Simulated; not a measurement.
# CH6FNSi: a short trajectory

Aim: follow CH6FNSi for 30 steps at constant energy (500 K) and see how far bonds stretch and how energy moves between motion and potential.

Program: an electronic-structure code, Gaussian basis. Level of theory: revPBE/def2-SVP. These are calculated values, not measurements.

## 1. The geometry

The structure was relaxed beforehand with PBE0-D4 in a triple-zeta def2 set.

10 atoms, charge 0, spin multiplicity 1.

Atoms are counted from 1 here; the program's logs count them from 0.

Bond lengths: N1–C2 1.462 Å, N1–H5 1.011 Å, N1–H6 1.011 Å, C2–Si3 1.870 Å, C2–H7 1.094 Å, C2–H8 1.100 Å, Si3–F4 1.606 Å, Si3–H9 1.487 Å, Si3–H10 1.482 Å. Angles: C2–N1–H5 111.1°, C2–N1–H6 111.9°, H5–N1–H6 107.4°, N1–C2–Si3 105.0°, N1–C2–H7 108.8°, N1–C2–H8 115.6°, Si3–C2–H7 107.8°, Si3–C2–H8 112.8°, H7–C2–H8 106.6°, C2–Si3–F4 110.6°, C2–Si3–H9 109.6°, C2–Si3–H10 110.9°, F4–Si3–H9 107.6°, F4–Si3–H10 107.8°, H9–Si3–H10 110.3°.

## 2. Dynamics

in.yaml

```yaml
crystal:
  periodic: [false, false, false]
  atoms:
    - {symbol: N, position_ang: [-0.256215, 1.358049, 0.465141]}
    - {symbol: C, position_ang: [-0.575188, -0.068567, 0.438906]}
    - {symbol: Si, position_ang: [0.792848, -0.851215, -0.568122]}
    - {symbol: F, position_ang: [0.447281, -2.384396, -0.897088]}
    - {symbol: H, position_ang: [-0.447137, 1.789721, -0.429413]}
    - {symbol: H, position_ang: [-0.797060, 1.852598, 1.161949]}
    - {symbol: H, position_ang: [-0.509906, -0.463781, 1.457193]}
    - {symbol: H, position_ang: [-1.577442, -0.323642, 0.065644]}
    - {symbol: H, position_ang: [0.929882, -0.134266, -1.863116]}
    - {symbol: H, position_ang: [2.076039, -0.825599, 0.171905]}
basis:
  gaussian: {orbitals: def2-SVP}
hamiltonian: {xc: {name: revPBE}}
md: {timestep: 0.5 fs, n_steps: 30, ensemble: nve, temperature: 500, initial_velocities: maxwell_boltzmann, seed: 621}
```

Started as:

```console
dft run in.yaml --threads 2 --pin off --events-out ev --progress --plain --max-ram 4352MiB
```

Output:

```text
Functional definition: revPBE
  name "revPBE"
  cite "Zhang & Yang, Phys. Rev. Lett. 80, 890 (1998) doi:10.1103/PhysRevLett.80.890"
  cite "Perdew, Burke & Ernzerhof, Phys. Rev. Lett. 77, 3865 (1996) doi:10.1103/PhysRevLett.77.3865"
  parameter kappa = 1.245
  parameter beta = 0.06672455060314922
  exchange = pbe_x(kappa = kappa, mu = beta*pi^2/3)
  correlation = pbe_c(beta = beta)
1022 factors; their error is unknown
mean field evaluation 1: about -13201.9645 eV, gradient 6.3e1 eV
mean field evaluation 2: about -13182.9314 eV, gradient 1.1e2 eV
mean field evaluation 4: about -13210.3803 eV, gradient 7.5e0 eV
mean field evaluation 8: about -13210.4932 eV, gradient 1.4e-1 eV
mean field evaluation 16: about -13210.4224 eV, gradient 7.2e-5 eV
mean field -13210.42240231 eV, -485.4740689390 hartree, gradient 7.2e-5 eV, S^2 0.000000; 0 other end points of the search recorded, 0 dependent functions left out
the calculation of the forces begins
reference -13210.42244430 eV, -485.4740704819 hartree; 21, 21 occupied and 69, 69 virtual orbitals, 1022 factors
md step     0: t =     0.00 fs  T =   500.0 K  F+E_penalty+E_count = -13210.42240231 eV  E_kin = 0.517040 eV  conserved = -13209.90536232 eV  (26 SCF iters)
these checks for a lower state are left out or cut short: starts, cluster_reference, orbital_swaps, neighbouring_geometries, increment
1022 factors; their error is unknown
mean field -13210.42333880 eV, -485.4741033544 hartree, gradient 1.5e-5 eV, S^2 0.000000; 0 other end points of the search recorded, 0 dependent functions left out
the calculation of the forces begins
reference -13210.42338107 eV, -485.4741049077 hartree; 21, 21 occupied and 69, 69 virtual orbitals, 1022 factors
md step     1: t =     0.50 fs  T =   501.0 K  F+E_penalty+E_count = -13210.42333880 eV  E_kin = 0.518072 eV  conserved = -13209.90526650 eV  (28 SCF iters)
these checks for a lower state are left out or cut short: starts, cluster_reference, orbital_swaps, neighbouring_geometries, increment
1022 factors; their error is unknown
mean field -13210.40100701 eV, -485.4732826762 hartree, gradient 1.5e-5 eV, S^2 0.000000; 0 other end points of the search recorded, 0 dependent functions left out
the calculation of the forces begins
reference -13210.40104951 eV, -485.4732842381 hartree; 21, 21 occupied and 69, 69 virtual orbitals, 1022 factors
md step     2: t =     1.00 fs  T =   479.9 K  F+E_penalty+E_count = -13210.40100701 eV  E_kin = 0.496223 eV  conserved = -13209.90478425 eV  (29 SCF iters)
[... from here on, the SCF cycles and remarks between the steps are left out ...]
md step     3: t =     1.50 fs  T =   443.1 K  F+E_penalty+E_count = -13210.36235442 eV  E_kin = 0.458195 eV  conserved = -13209.90415928 eV  (29 SCF iters)
md step     4: t =     2.00 fs  T =   399.6 K  F+E_penalty+E_count = -13210.31681017 eV  E_kin = 0.413205 eV  conserved = -13209.90360487 eV  (28 SCF iters)
md step     5: t =     2.50 fs  T =   357.5 K  F+E_penalty+E_count = -13210.27296543 eV  E_kin = 0.369731 eV  conserved = -13209.90323465 eV  (28 SCF iters)
md step     6: t =     3.00 fs  T =   322.6 K  F+E_penalty+E_count = -13210.23668610 eV  E_kin = 0.333619 eV  conserved = -13209.90306670 eV  (28 SCF iters)
md step     7: t =     3.50 fs  T =   297.5 K  F+E_penalty+E_count = -13210.21069695 eV  E_kin = 0.307633 eV  conserved = -13209.90306367 eV  (28 SCF iters)
md step     8: t =     4.00 fs  T =   282.3 K  F+E_penalty+E_count = -13210.19505409 eV  E_kin = 0.291871 eV  conserved = -13209.90318261 eV  (29 SCF iters)
md step     9: t =     4.50 fs  T =   275.0 K  F+E_penalty+E_count = -13210.18781464 eV  E_kin = 0.284423 eV  conserved = -13209.90339196 eV  (29 SCF iters)
md step    10: t =     5.00 fs  T =   272.7 K  F+E_penalty+E_count = -13210.18563480 eV  E_kin = 0.281985 eV  conserved = -13209.90365017 eV  (28 SCF iters)
md step    11: t =     5.50 fs  T =   271.4 K  F+E_penalty+E_count = -13210.18455186 eV  E_kin = 0.280678 eV  conserved = -13209.90387395 eV  (29 SCF iters)
md step    12: t =     6.00 fs  T =   268.3 K  F+E_penalty+E_count = -13210.18136478 eV  E_kin = 0.277428 eV  conserved = -13209.90393634 eV  (29 SCF iters)
md step    13: t =     6.50 fs  T =   262.9 K  F+E_penalty+E_count = -13210.17554928 eV  E_kin = 0.271813 eV  conserved = -13209.90373640 eV  (29 SCF iters)
md step    14: t =     7.00 fs  T =   258.5 K  F+E_penalty+E_count = -13210.17061279 eV  E_kin = 0.267289 eV  conserved = -13209.90332383 eV  (29 SCF iters)
md step    15: t =     7.50 fs  T =   261.2 K  F+E_penalty+E_count = -13210.17310232 eV  E_kin = 0.270139 eV  conserved = -13209.90296298 eV  (28 SCF iters)
md step    16: t =     8.00 fs  T =   276.2 K  F+E_penalty+E_count = -13210.18854818 eV  E_kin = 0.285564 eV  conserved = -13209.90298438 eV  (29 SCF iters)
md step    17: t =     8.50 fs  T =   302.8 K  F+E_penalty+E_count = -13210.21662682 eV  E_kin = 0.313135 eV  conserved = -13209.90349226 eV  (28 SCF iters)
md step    18: t =     9.00 fs  T =   334.1 K  F+E_penalty+E_count = -13210.24968140 eV  E_kin = 0.345437 eV  conserved = -13209.90424420 eV  (28 SCF iters)
md step    19: t =     9.50 fs  T =   359.2 K  F+E_penalty+E_count = -13210.27628079 eV  E_kin = 0.371429 eV  conserved = -13209.90485219 eV  (29 SCF iters)
md step    20: t =    10.00 fs  T =   369.4 K  F+E_penalty+E_count = -13210.28701203 eV  E_kin = 0.381950 eV  conserved = -13209.90506196 eV  (29 SCF iters)
md step    21: t =    10.50 fs  T =   361.3 K  F+E_penalty+E_count = -13210.27845533 eV  E_kin = 0.373609 eV  conserved = -13209.90484608 eV  (29 SCF iters)
md step    22: t =    11.00 fs  T =   338.0 K  F+E_penalty+E_count = -13210.25380965 eV  E_kin = 0.349484 eV  conserved = -13209.90432584 eV  (29 SCF iters)
md step    23: t =    11.50 fs  T =   307.0 K  F+E_penalty+E_count = -13210.22113798 eV  E_kin = 0.317462 eV  conserved = -13209.90367616 eV  (30 SCF iters)
md step    24: t =    12.00 fs  T =   278.0 K  F+E_penalty+E_count = -13210.19060820 eV  E_kin = 0.287522 eV  conserved = -13209.90308641 eV  (31 SCF iters)
md step    25: t =    12.50 fs  T =   259.9 K  F+E_penalty+E_count = -13210.17146243 eV  E_kin = 0.268729 eV  conserved = -13209.90273309 eV  (31 SCF iters)
md step    26: t =    13.00 fs  T =   257.7 K  F+E_penalty+E_count = -13210.16923094 eV  E_kin = 0.266500 eV  conserved = -13209.90273132 eV  (31 SCF iters)
md step    27: t =    13.50 fs  T =   271.6 K  F+E_penalty+E_count = -13210.18394317 eV  E_kin = 0.280858 eV  conserved = -13209.90308522 eV  (30 SCF iters)
md step    28: t =    14.00 fs  T =   296.3 K  F+E_penalty+E_count = -13210.21005271 eV  E_kin = 0.306369 eV  conserved = -13209.90368387 eV  (31 SCF iters)
md step    29: t =    14.50 fs  T =   322.8 K  F+E_penalty+E_count = -13210.23814505 eV  E_kin = 0.333798 eV  conserved = -13209.90434700 eV  (31 SCF iters)
these checks for a lower state are left out or cut short: starts, cluster_reference, orbital_swaps, neighbouring_geometries, increment
1022 factors; their error is unknown
mean field -13210.25776333 eV, -485.4680185680 hartree, gradient 2.0e-5 eV, S^2 0.000000; 0 other end points of the search recorded, 0 dependent functions left out
the calculation of the forces begins
reference -13210.25780579 eV, -485.4680201284 hartree; 21, 21 occupied and 69, 69 virtual orbitals, 1022 factors
1022 factors; their error is unknown
mean field evaluation 256: about -13210.3296 eV, gradient 2.4e-1 eV
mean field -13210.25776333 eV, -485.4680185680 hartree, gradient 3.0e-5 eV, S^2 0.000000; 1 other end points of the search recorded, 0 dependent functions left out
the calculation of the forces begins
reference -13210.25780579 eV, -485.4680201284 hartree; 21, 21 occupied and 69, 69 virtual orbitals, 1022 factors
md step    30: t =    15.00 fs  T =   341.3 K  F+E_penalty+E_count = -13210.25776333 eV  E_kin = 0.352881 eV  conserved = -13209.90488216 eV  (28 SCF iters)
Total energy: -13210.25780579 eV, -485.4680201284 hartree
Atom 0 at    -0.201473     1.319995     0.446269 Å, force    -1.331702    -0.033140    -0.440788 eV/Å
Atom 1 at    -0.604353    -0.141018     0.405074 Å, force    -0.945450     0.602000     0.000769 eV/Å
Atom 2 at     0.821274    -0.785994    -0.569850 Å, force    -0.693498    -1.622575    -0.344268 eV/Å
Atom 3 at     0.399552    -2.399197    -0.857821 Å, force     0.651504     0.612166     0.009890 eV/Å
Atom 4 at    -0.717731     1.734305    -0.373996 Å, force     0.589531     0.111407     0.888677 eV/Å
Atom 5 at    -0.575293     1.787608     1.305008 Å, force     0.136881    -0.247330    -0.638494 eV/Å
Atom 6 at    -0.719471    -0.566939     1.413056 Å, force     0.380296    -0.102133     0.351461 eV/Å
Atom 7 at    -1.603565    -0.419000    -0.076757 Å, force     0.568039     0.562228     0.183737 eV/Å
Atom 8 at     0.902846    -0.126213    -1.893827 Å, force     0.041863     0.225573    -0.306913 eV/Å
Atom 9 at     2.081977    -0.660875     0.164105 Å, force     0.602535    -0.108197     0.295929 eV/Å
Dipole moment:    -0.313987     0.448689     0.206506 e Å
```

It took 44 s on 2 threads of Arm Neoverse V1, shared host.

## 3. Frames and traces

One row in 2; energies are counted from the first frame:

```
time (fs)  T (K)  potential (meV)  conserved (meV)  Si3–H10 (Å)
      0.0    500              0.0             0.00        1.482
      1.0    480             21.4             0.58        1.522
      2.0    400            105.6             1.76        1.559
      3.0    323            185.7             2.30        1.588
      4.0    282            227.3             2.18        1.605
      5.0    273            236.8             1.71        1.608
      6.0    268            241.0             1.43        1.597
      7.0    258            251.8             2.04        1.573
      8.0    276            233.9             2.38        1.539
      9.0    334            172.7             1.12        1.499
     10.0    369            135.4             0.30        1.460
     11.0    338            168.6             1.04        1.428
     12.0    278            231.8             2.28        1.411
     13.0    258            253.2             2.63        1.412
     14.0    296            212.3             1.68        1.431
     15.0    341            164.6             0.48        1.464
```

Positions (Å) and forces (eV/Å) at 15.0 fs:

```xyz
10

N    -0.201    1.320    0.446   -1.332   -0.033   -0.441
C    -0.604   -0.141    0.405   -0.945    0.602    0.001
Si    0.821   -0.786   -0.570   -0.693   -1.623   -0.344
F     0.400   -2.399   -0.858    0.652    0.612    0.010
H    -0.718    1.734   -0.374    0.590    0.111    0.889
H    -0.575    1.788    1.305    0.137   -0.247   -0.638
H    -0.719   -0.567    1.413    0.380   -0.102    0.351
H    -1.604   -0.419   -0.077    0.568    0.562    0.184
H     0.903   -0.126   -1.894    0.042    0.226   -0.307
H     2.082   -0.661    0.164    0.603   -0.108    0.296
```

## 4. What came out

| quantity | value |
| --- | --- |
| length | 30 steps of 0.5 fs |
| temperature, first and last frame | 500, 341 K |
| temperature, second half | mean 309 K, from 258 to 369 K |
| swing of the potential | 254 meV |
| largest change of the conserved energy | 2.63 meV |
| range of Si3–H10 | 1.409 to 1.608 Å |

From 500 K at the start the temperature swings between 258 and 501 K: with 10 atoms it has no steady value yet; starting near a minimum, about half of the kinetic energy flows into the potential. The conserved energy moves by 2.63 meV, 1.0 % of the potential's swing, so the step is short enough for this stretch. Si3–H10 swings most, by 0.20 Å; no bond breaks. A run of 15 fs gives no averages.
